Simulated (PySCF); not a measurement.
**C6H10BP: NMR shifts at several levels of theory**

How much do the NMR shifts of C6H10BP (`[BH3-][PH2+]c1ccccc1`) depend on the level of theory, and what does each level cost?

The runs use PySCF 2.14.0, with density-fitted response routines of our own; the level of theory stands in each step. All values are computed, except where a source is named. Atoms count from 0, in the outputs and in this text.

**Measured values to compare with.**

O. Kühl, Phosphorus-31 NMR Spectroscopy, Springer 2008, chapter 6 (publisher's sample) reports: ³¹P shift of P1 against 85 % H3PO4 (phase not stated) -49.3 ppm.

The runs below are set against these values where they give the same quantity.

### 1 The molecule as given

18 atoms, charge 0, multiplicity 1; geometry from: GFN2-xTB.

Bonds of the start (Å): B0–P1 1.91, P1–C2 1.81, C2–C3 1.39, C3–C4 1.38, C4–C5 1.39, C5–C6 1.39, C6–C7 1.38, C7–C2 1.39, B0–H8 1.19, B0–H9 1.19, B0–H10 1.19, P1–H11 1.39, P1–H12 1.39, C3–H13 1.08, C4–H14 1.08, C5–H15 1.08, C6–H16 1.08, C7–H17 1.08.

### 2 Geometry optimisation at PBE0-D3(BJ)/def2-SVP

What the job is given:

```
{"job": {"xc": "PBE0", "basis": "def2-SVP", "d3": "d3bj", "grid": 1, "kind": "geom"}, "charge": 0, "multiplicity": 1}
B      2.880942     0.726002     0.251169
P      1.742102    -0.740914    -0.190783
C     -0.028096    -0.385690    -0.112387
C     -0.714657    -0.532285     1.087860
C     -2.050326    -0.183107     1.167439
C     -2.702572     0.321531     0.053855
C     -2.016952     0.485985    -1.139056
C     -0.681264     0.138022    -1.222549
H      2.555767     1.006162     1.364937
H      3.997517     0.330493     0.152781
H      2.583089     1.559978    -0.549229
H      1.818313    -1.336450    -1.445959
H      1.790859    -1.918276     0.549117
H     -0.194818    -0.918091     1.954865
H     -2.584301    -0.299634     2.099021
H     -3.746234     0.591126     0.117170
H     -2.523550     0.889900    -2.003200
H     -0.134580     0.271566    -2.146705
```

The run is started by

```sh
$ OMP_NUM_THREADS=1 python probes_run.py task.json out
```

One launch serves the whole session: the jobs run in the order shown.

Output:

```text
step   0  E = -600.11358462  max force = 0.013765
step   1  E = -600.11720235  max force = 0.006614
step   2  E = -600.11735798  max force = 0.002103
step   3  E = -600.11736934  max force = 0.000756
step   4  E = -600.11737234  max force = 0.000779
step   5  E = -600.11737472  max force = 0.000530
step   6  E = -600.11737690  max force = 0.000153
optimisation converged
```

Wall time 45 s (1 thread of AMD EPYC 9R45, shared host); peak memory 0.7 GiB.

The steps of the relaxation:

```csv
step,energy from step 0 (eV),largest force component (eV/Å)
0,0.0000,0.7078
1,-0.0984,0.3401
2,-0.1027,0.1081
3,-0.1030,0.0389
4,-0.1031,0.0401
5,-0.1031,0.0273
6,-0.1032,0.0079
```

Close pairs (by a distance rule), those that changed most:

```csv
bond,before (Å),after (Å),change (Å)
B0–H9,1.189,1.222,+0.034
B0–H10,1.194,1.222,+0.029
B0–H8,1.194,1.222,+0.029
P1–H11,1.391,1.418,+0.026
P1–H12,1.391,1.418,+0.026
C5–H15,1.080,1.092,+0.013
C6–H16,1.080,1.092,+0.012
C4–H14,1.080,1.092,+0.012
```

The final coordinates are the input of the step that follows.

```csv
at the end point,value
point group (found at 0.08 Å tolerance),Cs
"rotational constants (GHz, main isotopes)","4.004, 1.020, 0.909"
dipole moment (D),5.04
```

### 3 Nuclear shieldings: KT2/pcSseg-1

What the job is given:

```
{"job": {"kind": "nmr", "xc": "KT2", "basis": "pcSseg-1", "pop": false}, "charge": 0, "multiplicity": 1}
B      2.994361     0.580363     0.163120
P      1.795522    -0.853370    -0.261371
C      0.013763    -0.514989    -0.188668
C     -0.686452    -0.682293     1.011198
C     -2.036014    -0.345372     1.084531
C     -2.691605     0.166092    -0.034464
C     -1.994751     0.342526    -1.228943
C     -0.645247     0.006923    -1.307275
H      2.695208     0.876380     1.310588
H      4.106478     0.088871     0.038193
H      2.722341     1.438667    -0.663539
H      1.942002    -1.425952    -1.550033
H      1.913568    -2.020104     0.535159
H     -0.178380    -1.076709     1.895348
H     -2.578032    -0.482132     2.023035
H     -3.750083     0.429739     0.025108
H     -2.504399     0.745316    -2.107173
H     -0.104567     0.154078    -2.246121
```

With the program's defaults for keys left out, this is: GIAO KT2/pcSseg-1 NMR shielding, non-relativistic, gas phase.

Output:

```text
coarse grid: 15432 points
cycle   1  E = -608.2082419842  dE =  8.703e-01  |g| = 5.479e-01  |ddm| = 4.085e+00
cycle   2  E = -608.1003307715  dE =  1.079e-01  |g| = 7.834e-01  |ddm| = 2.003e+00
cycle   3  E = -608.3101548456  dE = -2.098e-01  |g| = 1.014e-01  |ddm| = 1.333e+00
cycle   4  E = -608.3116651507  dE = -1.510e-03  |g| = 7.668e-02  |ddm| = 2.137e-01
cycle   5  E = -608.3134077146  dE = -1.743e-03  |g| = 1.645e-02  |ddm| = 9.776e-02
cycle   6  E = -608.3134828966  dE = -7.518e-05  |g| = 4.602e-03  |ddm| = 2.601e-02
cycle   7  E = -608.3134888582  dE = -5.962e-06  |g| = 1.303e-03  |ddm| = 6.240e-03
final grid: 144104 points
cycle   8  E = -608.3371757566  dE = -2.129e-04  |g| = 1.663e-02  |ddm| = 1.347e-01
cycle   9  E = -608.3371079259  dE =  6.783e-05  |g| = 2.171e-02  |ddm| = 4.095e-02
cycle  10  E = -608.3372315877  dE = -1.237e-04  |g| = 3.542e-03  |ddm| = 3.026e-02
cycle  11  E = -608.3372336802  dE = -2.092e-06  |g| = 2.109e-03  |ddm| = 5.812e-03
cycle  12  E = -608.3372350374  dE = -1.357e-06  |g| = 2.508e-04  |ddm| = 2.536e-03
cycle  13  E = -608.3372350565  dE = -1.919e-08  |g| = 7.692e-05  |ddm| = 3.812e-04
cycle  14  E = -608.3372350583  dE = -1.786e-09  |g| = 2.299e-05  |ddm| = 1.150e-04
cycle  15  E = -608.3372350585  dE = -1.346e-10  |g| = 7.516e-06  |ddm| = 3.275e-05
converged SCF energy = -608.3372350585

GIAO shielding tensors (ppm)
atom      isotropic    diamagn.    paramagn.     s11        s22        s33       span
  0 B      145.168     191.149     -45.981    140.700    141.504    153.300     12.600
  1 P      385.963     970.798    -584.835    330.307    352.228    475.354    145.047
  2 C       60.382     268.060    -207.678    -26.881     41.146    166.879    193.760
  3 C       56.921     253.693    -196.772    -44.865     49.977    165.650    210.515
  4 C       59.025     254.179    -195.153    -41.799     47.450    171.426    213.225
  5 C       58.246     254.466    -196.220    -43.048     43.926    173.861    216.910
  6 C       59.034     254.142    -195.108    -41.823     47.454    171.471    213.294
  7 C       56.839     253.628    -196.790    -45.106     49.700    165.923    211.029
  8 H       29.845      28.711       1.135     26.294     29.536     33.705      7.411
  9 H       29.982      27.477       2.505     27.069     27.442     35.434      8.365
 10 H       29.841      28.704       1.137     26.272     29.552     33.699      7.426
 11 H       25.602      29.436      -3.833     21.053     24.689     31.065     10.011
 12 H       25.622      29.484      -3.862     21.063     24.724     31.079     10.016
 13 H       23.932      33.303      -9.371     20.064     23.182     28.550      8.485
 14 H       23.959      30.042      -6.083     20.599     24.741     26.538      5.939
 15 H       23.952      29.060      -5.108     20.753     24.966     26.136      5.383
 16 H       23.956      29.938      -5.981     20.594     24.736     26.540      5.946
 17 H       23.926      33.206      -9.279     20.056     23.150     28.573      8.518
```

Wall time 22 s (1 thread of AMD EPYC 9R45, shared host); peak memory 1 GiB.

Shifts follow as δ = σ(reference) − σ, with reference shieldings (ppm) from runs at the same level and on the same kind of geometry: ¹H TMS 31.18, ¹³C TMS 183.2, ³¹P H3PO4 325.4, ¹¹B BF3·OEt2 99.9. The references are single molecules in the gas phase, so shifts against H2O, NH3, PH3, H3PO4 or CFCl3 are not on the usual liquid scales and can be off by tens of ppm. Atoms listed in one row are averaged.

```csv
atoms,environment,σ (ppm),δ (ppm),measured
"C3, C7",aromatic CH,56.9,126.3,–
C5,aromatic CH,58.2,125.0,–
"C4, C6",aromatic CH,59.0,124.2,–
C2,substituted aromatic carbon,60.4,122.8,–
"H13, H17",hydrogen on an aromatic CH,23.93,7.25,–
H15,hydrogen on an aromatic CH,23.95,7.23,–
"H14, H16",hydrogen on an aromatic CH,23.96,7.22,–
"H11, H12","hydrogen on a phosphorus bonded to C, B",25.61,5.57,–
"H8, H9, H10",hydrogen on a boron bonded to P,29.89,1.29,–
B0,"boron bonded to P, 3 H",145.2,-45.3,–
P1,"phosphorus bonded to C, B, 2 H",386.0,-60.5,-49.3
```

Sources of the measured values: O. Kühl, Phosphorus-31 NMR Spectroscopy, Springer 2008, chapter 6 (publisher's sample), against 85 % H3PO4.

Ring of atoms C2, C3, C4, C5, C6, C7: NICS(0) -8.3, NICS(1) -10.8, NICS(1)zz -26.8 ppm (means of both faces).

### 4 NMR shieldings: LC-wPBE/pcSseg-1

Same as in step 3 but for these lines:

```diff
@@ -1,2 +1,2 @@
-{"job": {"kind": "nmr", "xc": "KT2", "basis": "pcSseg-1", "pop": false}, "charge": 0, "multiplicity": 1}
+{"job": {"kind": "nmr", "xc": "LC-wPBE", "basis": "pcSseg-1", "pop": false}, "charge": 0, "multiplicity": 1}
 B      2.994361     0.580363     0.163120
```

Level: GIAO LC-wPBE/pcSseg-1 NMR shielding, non-relativistic, gas phase.

Output:

```text
coarse grid: 15432 points
cycle   1  E = -600.3831800731  dE =  1.600e+00  |g| = 3.674e-01  |ddm| = 3.913e+00
cycle   2  E = -600.4269675960  dE = -4.379e-02  |g| = 1.823e-01  |ddm| = 8.831e-01
cycle   3  E = -600.4354633682  dE = -8.496e-03  |g| = 6.102e-02  |ddm| = 2.781e-01
cycle   4  E = -600.4364088505  dE = -9.455e-04  |g| = 2.740e-02  |ddm| = 1.091e-01
cycle   5  E = -600.4366054770  dE = -1.966e-04  |g| = 3.410e-03  |ddm| = 3.283e-02
cycle   6  E = -600.4366105613  dE = -5.084e-06  |g| = 1.310e-03  |ddm| = 9.214e-03
final grid: 144104 points
cycle   7  E = -600.4984367039  dE = -5.746e-05  |g| = 6.287e-03  |ddm| = 5.784e-02
cycle   8  E = -600.4984408387  dE = -4.135e-06  |g| = 3.722e-03  |ddm| = 8.983e-03
cycle   9  E = -600.4984433853  dE = -2.547e-06  |g| = 3.865e-04  |ddm| = 3.218e-03
cycle  10  E = -600.4984434259  dE = -4.062e-08  |g| = 1.969e-04  |ddm| = 6.470e-04
cycle  11  E = -600.4984434371  dE = -1.117e-08  |g| = 6.335e-05  |ddm| = 2.932e-04
cycle  12  E = -600.4984434384  dE = -1.300e-09  |g| = 1.310e-05  |ddm| = 1.130e-04
cycle  13  E = -600.4984434385  dE = -9.572e-11  |g| = 4.664e-06  |ddm| = 4.870e-05
converged SCF energy = -600.4984434385

GIAO shielding tensors (ppm)
atom      isotropic    diamagn.    paramagn.     s11        s22        s33       span
  0 B      150.485     187.813     -37.328    145.197    148.179    158.079     12.881
  1 P      379.404     967.504    -588.100    326.902    347.044    464.267    137.365
  2 C       53.471     269.569    -216.098    -51.345     31.762    179.996    231.342
  3 C       45.400     252.983    -207.583    -72.982     33.035    176.146    249.129
  4 C       48.509     253.935    -205.426    -68.141     31.552    182.115    250.256
  5 C       46.075     254.250    -208.174    -71.371     26.403    183.194    254.565
  6 C       48.509     253.912    -205.403    -68.170     31.550    182.147    250.317
  7 C       45.299     252.959    -207.659    -73.250     32.760    176.389    249.639
  8 H       30.161      28.213       1.948     26.292     29.830     34.360      8.068
  9 H       30.329      27.633       2.696     27.186     27.739     36.063      8.877
 10 H       30.155      28.224       1.931     26.270     29.845     34.351      8.081
 11 H       26.023      29.275      -3.252     21.384     24.951     31.735     10.351
 12 H       26.035      29.297      -3.262     21.373     24.982     31.749     10.377
 13 H       23.610      32.871      -9.261     19.601     22.387     28.843      9.242
 14 H       23.622      29.941      -6.319     20.141     24.043     26.681      6.540
 15 H       23.566      28.975      -5.409     20.270     24.122     26.307      6.037
 16 H       23.619      29.845      -6.226     20.137     24.037     26.684      6.547
 17 H       23.605      32.786      -9.181     19.593     22.355     28.868      9.274
```

It took 27 s on 1 thread of AMD EPYC 9R45, shared host; peak memory 1.1 GiB.

This run: δ C3 143.2, C5 142.5, C4 140.1, C2 135.1, H15 7.76, H13 7.72 ppm (means over like atoms).

### 5 Shielding tensors: PBE0/STO-3G

Same as in step 4 but for these lines:

```diff
@@ -1,2 +1,2 @@
-{"job": {"kind": "nmr", "xc": "LC-wPBE", "basis": "pcSseg-1", "pop": false}, "charge": 0, "multiplicity": 1}
+{"job": {"kind": "nmr", "xc": "PBE0", "basis": "STO-3G", "pop": true}, "charge": 0, "multiplicity": 1}
 B      2.994361     0.580363     0.163120
```

Level: GIAO PBE0/STO-3G NMR shielding, non-relativistic, gas phase.

Output:

```text
coarse grid: 15432 points
cycle   1  E = -593.4394802996  dE =  1.033e+00  |g| = 2.910e-01  |ddm| = 5.528e+00
cycle   2  E = -593.4645167640  dE = -2.504e-02  |g| = 1.712e-01  |ddm| = 8.580e-01
cycle   3  E = -593.4756300110  dE = -1.111e-02  |g| = 1.948e-02  |ddm| = 3.125e-01
cycle   4  E = -593.4756881500  dE = -5.814e-05  |g| = 1.530e-02  |ddm| = 4.421e-02
cycle   5  E = -593.4757616383  dE = -7.349e-05  |g| = 2.289e-03  |ddm| = 2.211e-02
cycle   6  E = -593.4757633626  dE = -1.724e-06  |g| = 9.204e-04  |ddm| = 4.338e-03
final grid: 144104 points
cycle   7  E = -593.4445735349  dE = -1.185e-05  |g| = 4.182e-03  |ddm| = 1.809e-02
cycle   8  E = -593.4445761077  dE = -2.573e-06  |g| = 3.268e-03  |ddm| = 1.159e-02
cycle   9  E = -593.4445796994  dE = -3.592e-06  |g| = 8.115e-04  |ddm| = 5.455e-03
cycle  10  E = -593.4445799341  dE = -2.347e-07  |g| = 4.583e-05  |ddm| = 1.155e-03
cycle  11  E = -593.4445799347  dE = -5.857e-10  |g| = 2.242e-05  |ddm| = 8.858e-05
converged SCF energy = -593.4445799347

GIAO shielding tensors (ppm)
atom      isotropic    diamagn.    paramagn.     s11        s22        s33       span
  0 B      160.814     196.479     -35.665    155.601    156.196    170.647     15.046
  1 P      649.372     957.566    -308.194    618.244    625.135    704.737     86.493
  2 C      127.237     258.865    -131.629     57.346    105.330    219.034    161.689
  3 C      122.071     256.640    -134.570     41.447    108.986    215.779    174.332
  4 C      123.249     254.363    -131.113     44.406    103.615    221.727    177.321
  5 C      122.499     253.446    -130.948     43.823    100.962    222.710    178.887
  6 C      123.248     254.294    -131.046     44.392    103.605    221.746    177.355
  7 C      122.005     256.558    -134.553     41.287    108.856    215.874    174.587
  8 H       32.227      33.064      -0.837     27.479     31.589     37.614     10.135
  9 H       32.118      29.717       2.400     28.047     29.967     38.339     10.291
 10 H       32.219      32.991      -0.772     27.456     31.602     37.601     10.145
 11 H       29.400      31.774      -2.374     23.671     27.278     37.251     13.580
 12 H       29.403      31.866      -2.463     23.646     27.304     37.260     13.613
 13 H       25.587      34.037      -8.449     20.936     25.743     30.084      9.148
 14 H       25.336      30.262      -4.926     21.412     26.815     27.781      6.370
 15 H       25.336      28.860      -3.524     21.606     27.145     27.258      5.652
 16 H       25.335      30.147      -4.813     21.410     26.810     27.784      6.374
 17 H       25.580      33.911      -8.331     20.920     25.714     30.106      9.186
```

It took 3.2 s on 1 thread of AMD EPYC 9R45, shared host; peak memory 0.48 GiB.

Key values: δ C3 112.7, C5 112.2, C4 111.4, C2 107.5, H14 7.27, H15 7.27 ppm (means over like atoms).

[end of part 1 of 2]
